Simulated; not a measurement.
**EuV: a trial structure relaxed**

The task: take a trial cell of EuV to zero force and stress.

Computed with an electronic-structure code (DFT PBE, scalar-relativistic, plane waves, PAW, unless a step's input says otherwise).

2 further runs of the same task are left out: 1 that didn't finish, 1 set aside as unsound or not needed.

## (1) The system as given

Symmetry: Fm-3m, No. 225, cubic system. The conventional cell has a = 5.908 Å, b = 5.908 Å, c = 5.908 Å, α = 90.00°, β = 90.00°, γ = 90.00°. Around Eu (site symmetry m-3m) lie 6 V at 2.95 Å. V (site symmetry m-3m) is surrounded by 6 Eu at 2.95 Å.

Structure file:

```cif
data_structure
_symmetry_space_group_name_H-M 'P 1'
_symmetry_Int_Tables_number 1
_cell_length_a 4.1779
_cell_length_b 4.1779
_cell_length_c 4.1779
_cell_angle_alpha 60.000
_cell_angle_beta 60.000
_cell_angle_gamma 60.000
_cell_volume 51.56
loop_
_atom_site_label
_atom_site_type_symbol
_atom_site_fract_x
_atom_site_fract_y
_atom_site_fract_z
_atom_site_occupancy
Eu1 Eu 0.50000 0.50000 0.50000 1
V1 V 0.00000 0.00000 0.00000 1
```

Recipe of the guess: species swapped into a database cell of NdBi (Fm-3m, No. 225), with Eu on the Nd sites and V on the Bi sites. Its size is a rough estimate.

## (2) Probe: one point on a coarse mesh

Contents of input.yaml:

```yaml
crystal:
  lattice:
    - [0.0, 2.95420263, 2.95420263]
    - [2.95420263, 0.0, 2.95420263]
    - [2.95420263, 2.95420263, 0.0]
  atoms:
    - { symbol: Eu, position: [0.5, 0.5, 0.5], spin: 7.0 }
    - { symbol: V, position: [0.0, 0.0, 0.0], spin: 2.0 }
basis:
  ecutwfc: 420
kpoints:
  mp_grid: { grid: [6, 6, 6] }
hamiltonian:
  xc: pbe
scf:
  occupations: { method: gaussian, width: 0.1 }
  lower_state_search: "off"
output:
  forces: true
  stress: true
  eigenvalues: true
  populations: true
magnetization:
  spin_polarized: true
```

Run with:

```sh
$ dft run input.yaml --threads 1 --pin off --max-ram 2560MiB --backend cpu --events-out ev --progress --plain --runs-dir out
```

Standard output:

```text
Warning: RAYON_NUM_THREADS=1 ignored (pool sized by the plan → 1); use --threads N
Eu: projections on atomic orbitals take those of the free atom [Kr 4d10] 4f7 5s2 5p6 5d0 6s2, of charge +0.00 (hamiltonian.pseudopotentials.projection_atoms); the dataset's partial waves leave at most 1.0e-3 of an orbital's norm unspanned inside its sphere
Engine: dft, aarch64-unknown-linux-gnu
Pseudopotentials: kind: paw
Pseudopotential: Eu, paw, valence charge 17, recommended cutoff 420 eV (normal), Eu.paw
Pseudopotential: V, paw, valence charge 13, recommended cutoff 420 eV (normal), V.paw
Functional definition: PBE
  parameter kappa = 0.804
  parameter beta = 0.06672455060314922
  exchange = pbe_x(kappa = kappa, mu = beta*pi^2/3)
  correlation = pbe_c(beta = beta)
Crystal: 2 atoms, lattice volume = 51.565 Å³
Basis set: ecut = 420 eV, 965 PW (Γ), exchange–correlation on 60×60×60 points (8 copies of the dense FFT grid, shifted against one another)
Bands: 24, of which v1, the nominal top of the filled ones, is band 15 counted from 1 (14 counted from 0)
Symmetry: 48 space group operations
Space group: Fm-3m (ITA 225), of the structure as read, at distance tolerance 3.7e-5 Å
Magnetic group: BNS 225.116 (UNI 1618), of the structure as read, at distance tolerance 3.7e-5 Å
k-points: 16 of 216
Non-local potential: Eu, projectors of the file, l = 0: 3, l = 1: 2, l = 2: 2, l = 3: 3
Non-local potential: V, projectors of the file, l = 0: 3, l = 1: 2, l = 2: 3, l = 3: 1
PAW form: soft (Blöchl's): semilocal exchange-correlation on the pseudo side does not see the compensation charge
PAW one-centre angular grid: Eu, 590 points (default); XC on 64 Gauss nodes
PAW one-centre angular grid: V, 590 points (default); XC on 64 Gauss nodes
Initial density: superposition of atomic densities (chi_scale 0.1, normalization cell)
Starting moments: Σ|m| = 9 μB on 2 of 2 sites
Initial wavefunctions: pseudopotential atomic-orbital guess
Functional: x = pbe(κ = 0.804, μ = 0.2195149727645171), c = pbe(β = 0.06672455060314922)
iter 1 solved again at ethr=1.79e-3 eV; its pass at ethr=3.10e-3 eV (dr2=5.36e-1 eV) is discarded
SCF iter   1: F=—  HF=-11673.657999 eV  |F-HF|=—  |Δ(HF+E_count)|=         —  Δρ=2.45e-1 (↑2.45e-1 ↓2.15e-1)  dr2=5.35e-1  dr2_m=2.50e1  M=10.218 μB ∫|m|=10.218 μB  β_m=1.00  ethr=1.79e-3  ⟨swp⟩=1.0  Hψ=3742  notcnv=0
preconditioner: auto → Kerker (q_TF=auto, 2.493 Å⁻¹)  [metal: Δε(μ)=0.042 eV  Ē_g=8.381 eV  σ=0.100 eV  W_gap=0.23  n_scr=14 (ndim 8)  ℏωp=23.1 eV  f_vac=0.000  D(μ)=5.34/eV (n_scr^D=64)]
spin=Collinear: Kerker preconditioning applied to the charge; magnetization (m = ρ↑ − ρ↓) channel mixes plain (no charge-response kernel on spin).
SCF iter   2: F=—  HF=-11667.463463 eV  |F-HF|=—  |Δ(HF+E_count)|=    6.19e0  Δρ=2.49e-2 (↑2.49e-2 ↓2.15e-2)  dr2=7.94e-1  dr2_m=1.16e-1  M=10.119 μB ∫|m|=10.122 μB  β_m=0.30  ethr=1.78e-3  ⟨swp⟩=3.4  Hψ=1916  notcnv=0
SCF iter   3: F=—  HF=-11671.215594 eV  |F-HF|=—  |Δ(HF+E_count)|=    3.75e0  Δρ=4.29e-2 (↑4.29e-2 ↓1.11e-2)  dr2=5.55e-1  dr2_m=3.24e-1  M=10.167 μB ∫|m|=10.173 μB  β_m=0.30  ethr=1.78e-3  ⟨swp⟩=2.0  Hψ=1456  notcnv=0  defer=11
SCF iter   4: F=—  HF=-11674.009832 eV  |F-HF|=—  |Δ(HF+E_count)|=    2.79e0  Δρ=1.38e-2 (↑1.38e-2 ↓4.60e-3)  dr2=7.84e-2  dr2_m=3.07e-2  M=10.103 μB ∫|m|=10.110 μB  β_m=1.00  ethr=1.78e-3  ⟨swp⟩=2.6  Hψ=1522  notcnv=0  defer=22
SCF iter   5: F=—  HF=-11675.267030 eV  |F-HF|=—  |Δ(HF+E_count)|=    1.26e0  Δρ=7.23e-3 (↑7.23e-3 ↓3.80e-3)  dr2=3.42e-2  dr2_m=6.18e-3  M=10.106 μB ∫|m|=10.122 μB  β_m=1.00  ethr=2.61e-4  ⟨swp⟩=2.3  Hψ=1560  notcnv=0  defer=22
SCF iter   6: F=—  HF=-11675.817169 eV  |F-HF|=—  |Δ(HF+E_count)|=   5.50e-1  Δρ=2.52e-2 (↑2.52e-2 ↓1.85e-3)  dr2=2.66e-1  dr2_m=8.27e-2  M=10.025 μB ∫|m|=10.045 μB  β_m=0.30  ethr=1.14e-4  ⟨swp⟩=2.6  Hψ=1580  notcnv=0  defer=22
SCF iter   7: F=—  HF=-11676.111149 eV  |F-HF|=—  |Δ(HF+E_count)|=   2.94e-1  Δρ=1.49e-2 (↑1.49e-2 ↓1.44e-3)  dr2=1.17e-1  dr2_m=2.34e-2  M=10.115 μB ∫|m|=10.136 μB  β_m=0.30  ethr=1.14e-4  ⟨swp⟩=2.5  Hψ=1527  notcnv=0  defer=25
SCF iter   8: F=—  HF=-11676.258080 eV  |F-HF|=—  |Δ(HF+E_count)|=   1.47e-1  Δρ=5.91e-3 (↑5.91e-3 ↓1.64e-3)  dr2=2.80e-2  dr2_m=2.85e-3  M=10.095 μB ∫|m|=10.115 μB  β_m=0.30  ethr=1.14e-4  ⟨swp⟩=2.5  Hψ=1434  notcnv=0  defer=26
SCF iter   9: F=—  HF=-11676.320685 eV  |F-HF|=—  |Δ(HF+E_count)|=   6.26e-2  Δρ=2.77e-3 (↑2.77e-3 ↓1.61e-3)  dr2=7.46e-3  dr2_m=6.58e-4  M=10.092 μB ∫|m|=10.113 μB  β_m=1.00  ethr=9.34e-5  ⟨swp⟩=1.7  Hψ=892  notcnv=0  defer=26
SCF iter  10: F=—  HF=-11676.349614 eV  |F-HF|=—  |Δ(HF+E_count)|=   2.89e-2  Δρ=7.67e-4 (↑7.28e-4 ↓7.67e-4)  dr2=2.36e-6  dr2_m=2.62e-4  M=10.087 μB ∫|m|=10.108 μB  β_m=0.30  ethr=2.49e-5  ⟨swp⟩=2.1  Hψ=1200  notcnv=0  defer=26
SCF iter  11: F=—  HF=-11676.360597 eV  |F-HF|=—  |Δ(HF+E_count)|=   1.10e-2  Δρ=1.38e-3 (↑1.38e-3 ↓6.14e-4)  dr2=3.92e-4  dr2_m=4.57e-4  M=10.086 μB ∫|m|=10.108 μB  β_m=0.30  ethr=7.86e-9  ⟨swp⟩=3.5  Hψ=1750  notcnv=0  defer=26
SCF iter  12: F=—  HF=-11676.365917 eV  |F-HF|=—  |Δ(HF+E_count)|=   5.32e-3  Δρ=1.12e-3 (↑1.12e-3 ↓4.55e-4)  dr2=2.97e-4  dr2_m=2.83e-4  M=10.087 μB ∫|m|=10.109 μB  β_m=0.30  ethr=7.86e-9  ⟨swp⟩=3.0  Hψ=1519  notcnv=0  defer=26
SCF iter  13: F=—  HF=-11676.368603 eV  |F-HF|=—  |Δ(HF+E_count)|=   2.69e-3  Δρ=8.34e-4 (↑8.34e-4 ↓3.72e-4)  dr2=1.38e-4  dr2_m=1.64e-4  M=10.087 μB ∫|m|=10.109 μB  β_m=0.30  ethr=7.86e-9  ⟨swp⟩=3.1  Hψ=1486  notcnv=0  defer=26
Mixer restart at iter 13: flushing history
spin-set hold released at iteration 13 (site moments contracting): the magnetisation degrees of freedom join the quasi-Newton model from the next iteration; the mixer history was flushed
SCF iter  14: F=—  HF=-11676.369978 eV  |F-HF|=—  |Δ(HF+E_count)|=   1.37e-3  Δρ=6.75e-4 (↑6.75e-4 ↓3.40e-4)  dr2=4.61e-4  dr2_m=3.72e-5  M=10.090 μB ∫|m|=10.111 μB  β_m=0.65  ethr=7.86e-9  ⟨swp⟩=3.5  Hψ=1626  notcnv=0  defer=26
SCF iter  15: F=—  HF=-11676.371849 eV  |F-HF|=—  |Δ(HF+E_count)|=   1.87e-3  Δρ=4.72e-3 (↑4.72e-3 ↓2.13e-4)  dr2=1.27e-2  dr2_m=2.75e-3  M=10.085 μB ∫|m|=10.107 μB  β_m=0.27  ethr=7.86e-9  ⟨swp⟩=3.0  Hψ=1920  notcnv=0  defer=26  recentre
SCF iter  16: F=—  HF=-11676.371102 eV  |F-HF|=—  |Δ(HF+E_count)|=   7.47e-4  Δρ=4.87e-4 (↑4.87e-4 ↓1.90e-4)  dr2=5.11e-5  dr2_m=5.12e-5  M=10.088 μB ∫|m|=10.110 μB  β_m=0.35  ethr=7.86e-9  ⟨swp⟩=3.2  Hψ=1886  notcnv=0  defer=26
SCF iter  17: F=—  HF=-11676.371356 eV  |F-HF|=—  |Δ(HF+E_count)|=   2.54e-4  Δρ=2.04e-4 (↑2.04e-4 ↓8.91e-5)  dr2=9.36e-6  dr2_m=9.94e-6  M=10.090 μB ∫|m|=10.112 μB  β_m=0.67  ethr=7.86e-9  ⟨swp⟩=3.0  Hψ=1380  notcnv=0  defer=26
SCF iter  18: F=—  HF=-11676.371359 eV  |F-HF|=—  |Δ(HF+E_count)|=   2.64e-6  Δρ=1.67e-4 (↑1.67e-4 ↓2.04e-5)  dr2=1.27e-5  dr2_m=4.05e-6  M=10.090 μB ∫|m|=10.112 μB  β_m=0.84  ethr=7.86e-9  ⟨swp⟩=2.1  Hψ=980  notcnv=0  defer=26
SCF iter  19: F=-11676.371358 eV  HF=-11676.371358 eV  |F-HF|=2.03e-8  |Δ(HF+E_count)|=   5.91e-7  Δρ=7.74e-6 (↑7.74e-6 ↓2.65e-6)  dr2=2.85e-8  dr2_m=1.07e-8  M=10.090 μB ∫|m|=10.112 μB  ethr=3.33e-10  ⟨swp⟩=6.2  Hψ=3472  notcnv=0
SCF 1 converged in 19 iterations: F = -11676.371358 eV  dr2 = 2.85e-8
SCF converged after 19 iterations
Magnetization: 10.0898 μB (20.0449 up, 9.9551 down)
Absolute magnetization: 10.1119 μB (∫|ρ↑−ρ↓|, with the PAW one-centre terms)
Spin contamination: 0.0323 ħ² per cell (⟨S²⟩ above its minimum at these occupations)
Per-site moments (μB) at R_I (Å): [(6.754125703290126, 1.2186085848750001), (2.6341301355152917, 1.2186085848750001)]
Free energy (F): -11676.371358 eV
Harris-Foulkes:  -11676.371358 eV  (|F-HF|=2.03e-8)
Internal energy: -11676.348139 eV  (E = F + TS)
E sigma→0 (E₀):  -11676.359748 eV
Entropy (-TS):   -0.023219 eV (-11.610 meV/atom)
Fermi energy:    11.643615 eV
--- Per-component energies (eV) ---
  E_band       = -209.119062
  E_kinetic    = 694.405405
  E_local      = -3139.139933  (includes V_loc(G=0)·N_el)
  E_nonlocal   = 419.658189
  E_hartree    = 1300.467359
  E_xc         = -309.394425
  E_vxc        = -370.335004  (∫ρ·V_xc dr)
  E_paw        = -7496.563930  (= ΣΔE_a)
  E_vpaw       = -414.642922  (= ΣTr[D̂ρ^β])
  E_aug_tail   = 0.000280  (compensation charges beyond the density's cutoff)
  E_ewald      = -3145.781084
  E_smearing   = -0.023219  (= −TS)
  E_closure    = 0.000000  (closes the sum)
  Σ components = -11676.371358   (vs F -11676.371358, Δ=0.00e0)
--- Forces (eV/Å), atoms counted from 1 ---
  atom   1  Eu     0.00000000    -0.00000000     0.00000000
  atom   2  V     -0.00000000     0.00000000    -0.00000000
  max |Σ_I F_I| component: 7.52e-29 eV/Å
--- Stress (GPa, compression-positive) ---
        3.326651      -0.000000      -0.000000
       -0.000000       3.326651      -0.000000
       -0.000000       0.000000       3.326651
  P = ⅓ Tr σ = 3.3267 GPa (33.267 kbar)
--- Band table (eV; the first three rows and the last of 32) ---
  k-point 0 ↑: bands = ["-53.1427", "-29.5766", "-27.0489", "-27.0489", "-27.0489", "-8.2245", "-8.2245", "-8.2245", "6.5340", "9.7842", "9.7842", "10.1610", "10.1610", "10.1610", "10.9593", "10.9593", "10.9593", "10.9824", "11.1290", "11.1290", "11.1290", "15.6190", "15.6190", "15.6190"]
  k-point 1 ↑: bands = ["-53.1426", "-29.5766", "-27.0490", "-27.0490", "-27.0461", "-8.2949", "-8.2400", "-8.2400", "7.0491", "9.9814", "9.9814", "10.0967", "10.3165", "10.3165", "10.9475", "10.9922", "10.9922", "11.0493", "11.1302", "11.1957", "11.1957", "14.7613", "15.2134", "15.2134"]
  k-point 2 ↑: bands = ["-53.1424", "-29.5767", "-27.0493", "-27.0493", "-27.0405", "-8.4314", "-8.2709", "-8.2709", "8.3703", "10.0709", "10.4110", "10.4110", "10.5751", "10.5751", "10.8861", "11.1225", "11.1326", "11.2007", "11.2007", "11.4549", "11.4549", "13.3096", "13.6842", "13.6842"]
  k-point 15 ↓: bands = ["-50.7601", "-26.5037", "-24.6869", "-24.6843", "-24.6755", "-6.1245", "-6.0341", "-6.0131", "10.6727", "11.3047", "11.9140", "12.7310", "13.1726", "13.6560", "14.2783", "14.7263", "15.0262", "15.6708", "15.6953", "15.7463", "15.7736", "15.8436", "16.0008", "16.2524"]
--- Löwdin populations: 2 sites ---
  site symbol       q [e]    m [muB]
     0     Eu     17.5007     7.1760
     1      V     12.4260     2.8882
  spilling = 0.002444 (of n_electrons = 30.000000)
```

It took 9.1 s on 1 thread of Arm Neoverse N1, shared host; peak memory 0.33 GiB.

Per atom:

| atom | moment in the atom's sphere (μB) | Löwdin electrons |
| --- | --- | --- |
| Eu1 | 6.75 | 17.50 |
| V2 | 2.63 | 12.43 |

Read-out: pressure 3.3 GPa, largest force 0.00 eV/Å, gap on this mesh none (metal). The coarse relaxation is skipped.

(Continued in part 2 of 4.)
